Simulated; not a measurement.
**C6H15InO3: a spread of methods and bases**

How do the results and run time of C6H15InO3 respond when the settings are drawn wide?

The runs use an electronic-structure code, Gaussian basis; the settings change from run to run.

**1. The geometry**

An earlier PBE0-D4 in a triple-zeta def2 set relaxation fixed the geometry. In takes a core potential in def2 sets; no spin-orbit term is included.

SMILES `CC[O][In]([O]CC)[O]CC`, 25 atoms, charge 0, spin multiplicity 1.

Atoms are counted from 1 here; the program's logs count them from 0.

Bond lengths: C1–C2 1.513 Å, C1–H11 1.096 Å, C1–H12 1.094 Å, C1–H13 1.093 Å, C2–O3 1.410 Å, C2–H14 1.099 Å, C2–H15 1.097 Å, O3–In4 1.976 Å, In4–O5 1.975 Å, In4–O8 1.974 Å, O5–C6 1.414 Å, C6–C7 1.511 Å, C6–H16 1.099 Å, C6–H17 1.099 Å, C7–H18 1.092 Å, C7–H19 1.092 Å, C7–H20 1.094 Å, O8–C9 1.409 Å and more. Angles: C2–C1–H11 111.0°, C2–C1–H12 110.9°, C2–C1–H13 110.5°, H11–C1–H12 107.4°, H11–C1–H13 108.8°, H12–C1–H13 108.1°, C1–C2–O3 113.4°, C1–C2–H14 109.6°, C1–C2–H15 109.7°, O3–C2–H14 110.8°, O3–C2–H15 106.4°, H14–C2–H15 106.8°, C2–O3–In4 121.4°, O3–In4–O5 120.8°, O3–In4–O8 121.4°, O5–In4–O8 117.8°, In4–O5–C6 121.7°, O5–C6–C7 108.8° and more.

**2. r2SCANh/def2-SVPD**

Set apart from the defaults: charge +1, multiplicity 2, atoms shaken by 0.08 Å, relativity set to none.

in.yaml

```yaml
crystal:
  periodic: [false, false, false]
  atoms:
    - {symbol: C, position_ang: [0.491074, -2.788567, 0.748179]}
    - {symbol: C, position_ang: [1.456179, -2.381918, -0.225193]}
    - {symbol: O, position_ang: [1.787416, -0.987436, -0.337757]}
    - {symbol: In, position_ang: [0.376142, 0.136596, -0.371800]}
    - {symbol: O, position_ang: [-1.595098, -0.362289, -0.566022]}
    - {symbol: C, position_ang: [-2.682719, 0.600754, -0.764699]}
    - {symbol: C, position_ang: [-4.068138, -0.095654, -0.646463]}
    - {symbol: O, position_ang: [0.673867, 2.285571, -0.178590]}
    - {symbol: C, position_ang: [1.861692, 2.800594, -0.098523]}
    - {symbol: C, position_ang: [2.505513, 2.086588, 1.091104]}
    - {symbol: H, position_ang: [-0.412445, -2.499467, 0.356578]}
    - {symbol: H, position_ang: [0.353190, -4.038870, 0.863590]}
    - {symbol: H, position_ang: [0.713865, -2.465137, 1.710947]}
    - {symbol: H, position_ang: [1.243946, -2.887274, -1.184184]}
    - {symbol: H, position_ang: [2.469677, -3.093658, 0.077430]}
    - {symbol: H, position_ang: [-2.662875, 1.024763, -1.711569]}
    - {symbol: H, position_ang: [-2.495675, 1.301228, -0.009663]}
    - {symbol: H, position_ang: [-4.174939, -1.038285, -1.132767]}
    - {symbol: H, position_ang: [-4.102085, -0.599257, 0.482766]}
    - {symbol: H, position_ang: [-4.843242, 0.551005, -0.709684]}
    - {symbol: H, position_ang: [2.469981, 2.512693, -1.071183]}
    - {symbol: H, position_ang: [1.895876, 3.776970, 0.059896]}
    - {symbol: H, position_ang: [2.033420, 2.242730, 1.937864]}
    - {symbol: H, position_ang: [2.682259, 1.037069, 1.080740]}
    - {symbol: H, position_ang: [3.554389, 2.410832, 1.355502]}
basis:
  gaussian: {orbitals: def2-SVPD}
total_charge: 1
magnetization: {spin_polarized: true, initial_magnetization: 1}
hamiltonian: {xc: {name: r2SCANh}, pseudopotentials: {relativity: none}}
output: {forces: true}
```

Command:

```console
$ dft run in.yaml --threads 4 --pin off --events-out ev --progress --plain --max-ram 46080MiB --backend cuda --devices 0, --max-vram 37GiB
```

Output, cut to the lines that bear on the results:

```text
Functional definition: r2SCANh
  name "r2SCANh"
  cite "Bursch, Neugebauer, Ehlert & Grimme, J. Chem. Phys. 156, 134105 (2022) doi:10.1063/5.0086040"
  cite "Furness, Kaplan, Ning, Perdew & Sun, J. Phys. Chem. Lett. 11, 8208 (2020) doi:10.1021/acs.jpclett.0c02405"
  cite "Furness, Kaplan, Ning, Perdew & Sun, J. Phys. Chem. Lett. 11, 9248 (2020) doi:10.1021/acs.jpclett.0c03077"
  parent r2scan
[...]
2895 factors; their error is unknown
[...]
mean field -17754.68558526 eV, -652.4726607000 hartree, gradient 1.7e-5 eV, S^2 0.760106; 10 other end points of the search recorded, 0 dependent functions left out
[...]
reference -17754.68561367 eV, -652.4726617442 hartree; 48, 47 occupied and 293, 294 virtual orbitals, 2895 factors
Total energy: -17754.68561367 eV, -652.4726617442 hartree
Atom 0 at     0.491074    -2.788567     0.748179 Å, force    -0.586072    -4.601580     0.626953 eV/Å
Atom 1 at     1.456179    -2.381918    -0.225193 Å, force     5.723053    -3.510808    -1.074432 eV/Å
Atom 2 at     1.787416    -0.987436    -0.337757 Å, force     3.571078    -3.991780     0.391235 eV/Å
Atom 3 at     0.376142     0.136596    -0.371800 Å, force    -5.122785     3.054338    -0.198266 eV/Å
Atom 4 at    -1.595098    -0.362289    -0.566022 Å, force    -0.036527     0.903322    -0.495271 eV/Å
Atom 5 at    -2.682719     0.600754    -0.764699 Å, force    -0.677731    -3.729926     1.034642 eV/Å
[...]
Atom 9 at     2.505513     2.086588     1.091104 Å, force     4.810904    -0.126818    -2.300012 eV/Å
Atom 10 at    -0.412445    -2.499467     0.356578 Å, force    -3.288131     0.980465    -0.224374 eV/Å
Atom 11 at     0.353190    -4.038870     0.863590 Å, force     0.697402     3.404054    -0.608201 eV/Å
Atom 12 at     0.713865    -2.465137     1.710947 Å, force     0.173213     0.905474     2.100557 eV/Å
Atom 13 at     1.243946    -2.887274    -1.184184 Å, force    -0.196192     0.869944    -0.279001 eV/Å
Atom 14 at     2.469677    -3.093658     0.077430 Å, force    -1.901379     2.702447    -0.798703 eV/Å
Atom 15 at    -2.662875     1.024763    -1.711569 Å, force     0.625503     1.163741    -2.262431 eV/Å
Atom 16 at    -2.495675     1.301228    -0.009663 Å, force    -0.343919     1.780255     1.203152 eV/Å
Atom 17 at    -4.174939    -1.038285    -1.132767 Å, force    -0.016536    -0.420490    -1.550847 eV/Å
Atom 18 at    -4.102085    -0.599257     0.482766 Å, force    -0.048646     1.672826    -2.308303 eV/Å
Atom 19 at    -4.843242     0.551005    -0.709684 Å, force    -2.754490     2.222242    -0.552750 eV/Å
Atom 20 at     2.469981     2.512693    -1.071183 Å, force    -0.506814     0.492512     1.425917 eV/Å
Atom 21 at     1.895876     3.776970     0.059896 Å, force    -0.180846     5.034752     0.542943 eV/Å
Atom 22 at     2.033420     2.242730     1.937864 Å, force    -3.240319     1.287913     4.367263 eV/Å
Atom 23 at     2.682259     1.037069     1.080740 Å, force    -0.245064    -1.484889    -0.967010 eV/Å
Atom 24 at     3.554389     2.410832     1.355502 Å, force    -0.698284     0.382372    -0.857660 eV/Å
Dipole moment:     0.324435     0.618043     0.124473 e Å
```

It took 16 s on 1 × H100 (card shared with other runs) with 4 threads of AMD EPYC 7R13, shared host.

Largest force 7.200 eV/Å, ⟨S²⟩ 0.760.

**3. wB97X/def2-SVPD**

Options: multiplicity 3, atoms shaken by 0.08 Å, a grid of angular degree 23, finite nuclei, the search for lower states set to full.

in.yaml

```yaml
crystal:
  periodic: [false, false, false]
  atoms:
    - {symbol: C, position_ang: [0.403926, -2.867328, 0.767870]}
    - {symbol: C, position_ang: [1.505777, -2.608384, -0.244836]}
    - {symbol: O, position_ang: [1.815200, -1.081239, -0.369252]}
    - {symbol: In, position_ang: [0.228817, 0.194019, -0.453298]}
    - {symbol: O, position_ang: [-1.640077, -0.381864, -0.725793]}
    - {symbol: C, position_ang: [-2.585117, 0.448968, -0.654310]}
    - {symbol: C, position_ang: [-3.915138, 0.007671, -0.512991]}
    - {symbol: O, position_ang: [0.719344, 2.200809, -0.267455]}
    - {symbol: C, position_ang: [1.980787, 2.739281, -0.089705]}
    - {symbol: C, position_ang: [2.634939, 2.193731, 1.183650]}
    - {symbol: H, position_ang: [-0.613907, -2.451531, 0.453684]}
    - {symbol: H, position_ang: [0.300924, -4.054495, 0.608825]}
    - {symbol: H, position_ang: [0.687182, -2.620941, 1.731609]}
    - {symbol: H, position_ang: [1.097684, -2.730865, -1.365745]}
    - {symbol: H, position_ang: [2.516835, -2.848814, -0.135427]}
    - {symbol: H, position_ang: [-2.679099, 0.899952, -1.914741]}
    - {symbol: H, position_ang: [-2.430673, 1.342938, 0.057200]}
    - {symbol: H, position_ang: [-4.153594, -0.912819, -1.469978]}
    - {symbol: H, position_ang: [-4.077150, -0.594589, 0.484973]}
    - {symbol: H, position_ang: [-4.775545, 0.686018, -0.838129]}
    - {symbol: H, position_ang: [2.418569, 2.585189, -0.993059]}
    - {symbol: H, position_ang: [1.722707, 3.782944, 0.133388]}
    - {symbol: H, position_ang: [1.990627, 2.304815, 1.910179]}
    - {symbol: H, position_ang: [2.721142, 1.013252, 0.926695]}
    - {symbol: H, position_ang: [3.591448, 2.574125, 1.317281]}
basis:
  gaussian: {orbitals: def2-SVPD, final_grid: {core_spheres: 8, valence_spheres: 7, degree: 23}, nuclear_model: gaussian}
magnetization: {spin_polarized: true, initial_magnetization: 2}
hamiltonian: {xc: {name: wB97X}}
scf: {lower_state_search: full}
```

Launched as before.

Output, cut to the lines that bear on the results:

```text
Functional definition: wB97X
  name "wB97X"
  cite "Chai & Head-Gordon, J. Chem. Phys. 128, 084106 (2008) doi:10.1063/1.2834918"
  cite "Becke, J. Chem. Phys. 107, 8554 (1997) doi:10.1063/1.475007"
[...]
  # The coefficients of nought are those of the uniform gas.
[...]
      + exact_x_lr(omega)
[...]
      + integral(e_c_pw_opposite_spin*poly(b97_u_opposite, 1, cos1, cos2, cos3, cos4))
2895 factors; their error is unknown
1124 factors; integrals over basis functions are off by at most 6.8e-6 eV
[...]
mean field -17762.83082961 eV, -652.7719929089 hartree, gradient 9.7e-6 eV, S^2 2.010971; 19 other end points of the search recorded, 0 dependent functions left out
reference -17762.83077240 eV, -652.7719908066 hartree; 49, 47 occupied and 292, 294 virtual orbitals, 2895 factors
Total energy: -17762.83077240 eV, -652.7719908066 hartree
```

Wall time 33 s (1 × H100 (card shared with other runs) with 4 threads of AMD EPYC 7R13, shared host).

⟨S²⟩ 2.011.

**4. B3LYP/def2-mTZVP**

This run has atoms shaken by 0.15 Å, D3(BJ) with three-body dispersion.

in.yaml

```yaml
crystal:
  periodic: [false, false, false]
  atoms:
    - {symbol: C, position_ang: [0.727298, -2.973318, 0.944907]}
    - {symbol: C, position_ang: [1.475363, -2.501327, -0.556538]}
    - {symbol: O, position_ang: [2.000995, -1.081683, -0.502967]}
    - {symbol: In, position_ang: [0.050098, 0.005846, -0.608540]}
    - {symbol: O, position_ang: [-1.648642, -0.403265, -0.664417]}
    - {symbol: C, position_ang: [-2.755143, 0.604341, -0.887897]}
    - {symbol: C, position_ang: [-4.070380, -0.229613, -0.477687]}
    - {symbol: O, position_ang: [0.621357, 2.206976, -0.230411]}
    - {symbol: C, position_ang: [1.862366, 2.714277, -0.137828]}
    - {symbol: C, position_ang: [2.525002, 2.082560, 0.965444]}
    - {symbol: H, position_ang: [-0.412474, -2.364558, 0.624515]}
    - {symbol: H, position_ang: [0.370838, -3.606989, 0.731152]}
    - {symbol: H, position_ang: [1.062432, -2.264077, 1.565053]}
    - {symbol: H, position_ang: [1.195109, -2.836669, -1.359026]}
    - {symbol: H, position_ang: [2.488975, -2.985773, 0.013411]}
    - {symbol: H, position_ang: [-2.613177, 0.959288, -1.684057]}
    - {symbol: H, position_ang: [-2.547060, 1.307613, 0.063333]}
    - {symbol: H, position_ang: [-3.845277, -0.874872, -1.259404]}
    - {symbol: H, position_ang: [-3.858076, -0.206463, 0.366142]}
    - {symbol: H, position_ang: [-5.019470, 0.606320, -0.913341]}
    - {symbol: H, position_ang: [2.516780, 2.621475, -1.226082]}
    - {symbol: H, position_ang: [2.007304, 3.852480, 0.146805]}
    - {symbol: H, position_ang: [1.790908, 2.445311, 2.100877]}
    - {symbol: H, position_ang: [2.632763, 1.136136, 1.086711]}
    - {symbol: H, position_ang: [3.603448, 2.310315, 1.408561]}
basis:
  gaussian: {orbitals: def2-mTZVP}
hamiltonian: {xc: {name: B3LYP}, dispersion: d3bjatm}
output: {forces: true}
```

Command:

```console
$ dft run in.yaml --threads 4 --pin off --events-out ev --progress --plain --max-ram 46080MiB --backend cpu
```

Output, cut to the lines that bear on the results:

```text
Functional definition: B3LYP
  name "B3LYP"
  cite "Stephens, Devlin, Chabalowski & Frisch, J. Phys. Chem. 98, 11623 (1994) doi:10.1021/j100096a001"
  cite "Becke, Phys. Rev. A 38, 3098 (1988) doi:10.1103/PhysRevA.38.3098"
  cite "Lee, Yang & Parr, Phys. Rev. B 37, 785 (1988) doi:10.1103/PhysRevB.37.785"
  cite "Vosko, Wilk & Nusair, Can. J. Phys. 58, 1200 (1980) doi:10.1139/p80-159"
[...]
2665 factors; integrals over basis functions are off by at most 1.3e-3 eV
[...]
mean field -17771.52224030 eV, -653.0913963608 hartree, gradient 6.7e-5 eV, S^2 0.000000; 0 other end points of the search recorded, 0 dependent functions left out
[...]
reference -17771.52269663 eV, -653.0914131305 hartree; 48, 48 occupied and 219, 219 virtual orbitals, 2665 factors
Total energy: -17772.48779380 eV, -653.1268797973 hartree
[...]
Atom 15 at    -2.613177     0.959288    -1.684057 Å, force     1.323121     5.372355   -11.574438 eV/Å
Atom 16 at    -2.547060     1.307613     0.063333 Å, force    -0.654347    -0.532833    -2.719470 eV/Å
Atom 17 at    -3.845277    -0.874872    -1.259404 Å, force    -0.990512    -2.827730    -0.229613 eV/Å
Atom 18 at    -3.858076    -0.206463     0.366142 Å, force     1.840143    -1.384204    13.981228 eV/Å
Atom 19 at    -5.019470     0.606320    -0.913341 Å, force     2.493269    -2.778641     1.815245 eV/Å
Atom 20 at     2.516780     2.621475    -1.226082 Å, force    -1.385130     0.124586     2.554287 eV/Å
Atom 21 at     2.007304     3.852480     0.146805 Å, force    -1.253502    -1.503673    -1.052578 eV/Å
Atom 22 at     1.790908     2.445311     2.100877 Å, force     1.885105    -1.107190    -3.073886 eV/Å
Atom 23 at     2.632763     1.136136     1.086711 Å, force    -0.507668    -6.612505    -0.264464 eV/Å
Atom 24 at     3.603448     2.310315     1.408561 Å, force    -1.710865     0.919067    -1.563899 eV/Å
Dipole moment:    -0.720592    -0.642218    -0.271188 e Å
```

Wall time 13 s (4 threads of AMD EPYC 7R13, shared host).

Largest force 32.379 eV/Å, dipole 4.82 D.

**5. wB97M-V/STO-3G**

in.yaml

```yaml
crystal:
  periodic: [false, false, false]
  atoms:
    - {symbol: C, position_ang: [0.475656, -2.872180, 0.759600]}
    - {symbol: C, position_ang: [1.503622, -2.448467, -0.267080]}
    - {symbol: O, position_ang: [1.756711, -1.061743, -0.265480]}
    - {symbol: In, position_ang: [0.285426, 0.252736, -0.380818]}
    - {symbol: O, position_ang: [-1.588012, -0.341207, -0.576052]}
    - {symbol: C, position_ang: [-2.641879, 0.580350, -0.771303]}
    - {symbol: C, position_ang: [-3.958174, -0.146987, -0.625539]}
    - {symbol: O, position_ang: [0.636118, 2.195534, -0.348627]}
    - {symbol: C, position_ang: [1.925950, 2.709183, -0.109837]}
    - {symbol: C, position_ang: [2.596688, 2.110727, 1.107812]}
    - {symbol: H, position_ang: [-0.502438, -2.426401, 0.543373]}
    - {symbol: H, position_ang: [0.347050, -3.958138, 0.758305]}
    - {symbol: H, position_ang: [0.788282, -2.567534, 1.761901]}
    - {symbol: H, position_ang: [1.188919, -2.787341, -1.264407]}
    - {symbol: H, position_ang: [2.461757, -2.938647, -0.054091]}
    - {symbol: H, position_ang: [-2.580300, 1.034290, -1.770543]}
    - {symbol: H, position_ang: [-2.593019, 1.405845, -0.047443]}
    - {symbol: H, position_ang: [-4.027747, -0.957781, -1.353869]}
    - {symbol: H, position_ang: [-4.048736, -0.577282, 0.374197]}
    - {symbol: H, position_ang: [-4.795841, 0.537235, -0.786538]}
    - {symbol: H, position_ang: [2.570301, 2.569600, -0.989625]}
    - {symbol: H, position_ang: [1.809356, 3.791324, 0.029011]}
    - {symbol: H, position_ang: [1.981995, 2.266625, 1.998464]}
    - {symbol: H, position_ang: [2.762143, 1.034738, 0.975844]}
    - {symbol: H, position_ang: [3.572872, 2.571323, 1.283246]}
basis:
  gaussian: {orbitals: STO-3G}
hamiltonian: {xc: {name: wB97M-V}}
output: {forces: true}
```

Same command.

Output, cut to the lines that bear on the results:

```text
Functional definition: wB97M-V
  name "wB97M-V"
  cite "Mardirossian & Head-Gordon, J. Chem. Phys. 144, 214110 (2016) doi:10.1063/1.4952647"
  cite "Becke, J. Chem. Phys. 107, 8554 (1997) doi:10.1063/1.475007"
  cite "Vydrov & Van Voorhis, J. Chem. Phys. 133, 244103 (2010) doi:10.1063/1.3521275"
  # Of w^i u^j: cxij and so on, Table III.
[...]
  gx(w, u) = 1 - cx + cx01*u + cx10*w
  gss(w, u) = css00 + css04*u^4 + css10*w + css20*w^2 + css43*w^4*u^3
  gos(w, u) = cos00 + cos10*w + (cos20 + cos21*u)*w^2 + (cos60 + cos61*u)*w^6
[...]
      + integral(e_c_pw_mod_opposite_spin*gos(b97_w_opposite, b97_u_opposite)) + vv10(b, c)
1245 factors; integrals over basis functions are off by at most 5.6e-5 eV
388 factors; integrals over basis functions are off by at most 1.9e-6 eV
[...]
Atom 15 at    -2.580300     1.034290    -1.770543 Å, force    -0.249957     0.399082    -0.529287 eV/Å
Atom 16 at    -2.593019     1.405845    -0.047443 Å, force    -0.311148     0.582898     0.281543 eV/Å
Atom 17 at    -4.027747    -0.957781    -1.353869 Å, force    -0.021152    -0.149653    -0.121376 eV/Å
Atom 18 at    -4.048736    -0.577282     0.374197 Å, force    -0.028802    -0.082720     0.170862 eV/Å
Atom 19 at    -4.795841     0.537235    -0.786538 Å, force    -0.149725     0.068939    -0.015369 eV/Å
Atom 20 at     2.570301     2.569600    -0.989625 Å, force     0.613389     0.052384    -0.352237 eV/Å
Atom 21 at     1.809356     3.791324     0.029011 Å, force     0.154615     0.618381     0.142520 eV/Å
Atom 22 at     1.981995     2.266625     1.998464 Å, force    -0.094150    -0.015084     0.141137 eV/Å
Atom 23 at     2.762143     1.034738     0.975844 Å, force    -0.047528    -0.169071    -0.043089 eV/Å
Atom 24 at     3.572872     2.571323     1.283246 Å, force     0.152404     0.083387     0.079921 eV/Å
Dipole moment:     0.026082    -0.023014     0.050481 e Å
```

It took 11 s on 4 threads of AMD EPYC 7R13, shared host.

Largest force 3.094 eV/Å, dipole 0.29 D.

**6. r2SCANh/def2-mTZVPP**

This run has coordinates scaled by 0.96, high accuracy.

in.yaml

```yaml
crystal:
  periodic: [false, false, false]
  atoms:
    - {symbol: C, position_ang: [0.456629, -2.757292, 0.729216]}
    - {symbol: C, position_ang: [1.443477, -2.350528, -0.256397]}
    - {symbol: O, position_ang: [1.686442, -1.019274, -0.254860]}
    - {symbol: In, position_ang: [0.274009, 0.242627, -0.365585]}
    - {symbol: O, position_ang: [-1.524492, -0.327558, -0.553010]}
    - {symbol: C, position_ang: [-2.536204, 0.557136, -0.740451]}
    - {symbol: C, position_ang: [-3.799847, -0.141107, -0.600517]}
    - {symbol: O, position_ang: [0.610673, 2.107713, -0.334682]}
    - {symbol: C, position_ang: [1.848912, 2.600816, -0.105444]}
    - {symbol: C, position_ang: [2.492821, 2.026297, 1.063499]}
    - {symbol: H, position_ang: [-0.482340, -2.329345, 0.521638]}
    - {symbol: H, position_ang: [0.333168, -3.799813, 0.727973]}
    - {symbol: H, position_ang: [0.756751, -2.464833, 1.691425]}
    - {symbol: H, position_ang: [1.141362, -2.675847, -1.213831]}
    - {symbol: H, position_ang: [2.363286, -2.821101, -0.051927]}
    - {symbol: H, position_ang: [-2.477088, 0.992918, -1.699721]}
    - {symbol: H, position_ang: [-2.489298, 1.349611, -0.045545]}
    - {symbol: H, position_ang: [-3.866637, -0.919470, -1.299714]}
    - {symbol: H, position_ang: [-3.886787, -0.554191, 0.359230]}
    - {symbol: H, position_ang: [-4.604008, 0.515746, -0.755076]}
    - {symbol: H, position_ang: [2.467489, 2.466816, -0.950040]}
    - {symbol: H, position_ang: [1.736982, 3.639671, 0.027851]}
    - {symbol: H, position_ang: [1.902715, 2.175960, 1.918526]}
    - {symbol: H, position_ang: [2.651657, 0.993348, 0.936810]}
    - {symbol: H, position_ang: [3.429957, 2.468470, 1.231916]}
basis:
  gaussian: {orbitals: def2-mTZVPP}
hamiltonian: {xc: {name: r2SCANh}}
accuracy: high
output: {forces: true}
```

Command:

```console
$ dft run in.yaml --threads 4 --pin off --events-out ev --progress --plain --max-ram 46080MiB --backend cuda --devices 0, --max-vram 37GiB
```

Output, cut to the lines that bear on the results:

```text
Functional definition: r2SCANh
  name "r2SCANh"
  cite "Bursch, Neugebauer, Ehlert & Grimme, J. Chem. Phys. 156, 134105 (2022) doi:10.1063/5.0086040"
  cite "Furness, Kaplan, Ning, Perdew & Sun, J. Phys. Chem. Lett. 11, 8208 (2020) doi:10.1021/acs.jpclett.0c02405"
  cite "Furness, Kaplan, Ning, Perdew & Sun, J. Phys. Chem. Lett. 11, 9248 (2020) doi:10.1021/acs.jpclett.0c03077"
  parent r2scan
[...]
6770 factors; integrals over basis functions are off by at most 1.7e-7 eV
[...]
mean field -17779.29454400 eV, -653.3770232534 hartree, gradient 9.8e-8 eV, S^2 0.000000; 0 other end points of the search recorded, 0 dependent functions left out
[...]
reference -17779.29454587 eV, -653.3770233219 hartree; 48, 48 occupied and 249, 249 virtual orbitals, 6770 factors
Total energy: -17779.29454587 eV, -653.3770233219 hartree
[...]
Atom 15 at    -2.477088     0.992918    -1.699721 Å, force     0.051509     0.779276    -1.513243 eV/Å
Atom 16 at    -2.489298     1.349611    -0.045545 Å, force     0.043590     1.330742     1.064563 eV/Å
Atom 17 at    -3.866637    -0.919470    -1.299714 Å, force    -0.136145    -1.235321    -1.085333 eV/Å
Atom 18 at    -3.886787    -0.554191     0.359230 Å, force    -0.170235    -0.667444     1.501191 eV/Å
Atom 19 at    -4.604008     0.515746    -0.755076 Å, force    -1.317363     0.964558    -0.226954 eV/Å
Atom 20 at     2.467489     2.466816    -0.950040 Å, force     1.032664    -0.129445    -1.348102 eV/Å
Atom 21 at     1.736982     3.639671     0.027851 Å, force    -0.031281     1.705173     0.179364 eV/Å
Atom 22 at     1.902715     2.175960     1.918526 Å, force    -0.906070     0.224228     1.372862 eV/Å
Atom 23 at     2.651657     0.993348     0.936810 Å, force     0.287260    -1.577975    -0.147269 eV/Å
Atom 24 at     3.429957     2.468470     1.231916 Å, force     1.474452     0.647780     0.318314 eV/Å
Dipole moment:     0.037563    -0.037425     0.053868 e Å
```

Wall time 11 s (1 × H100 (card shared with other runs) with 4 threads of AMD EPYC 7R13, shared host); peak host memory 1.8 GiB.

Largest force 2.398 eV/Å, dipole 0.36 D.

(Continued in part 2 of 2.)
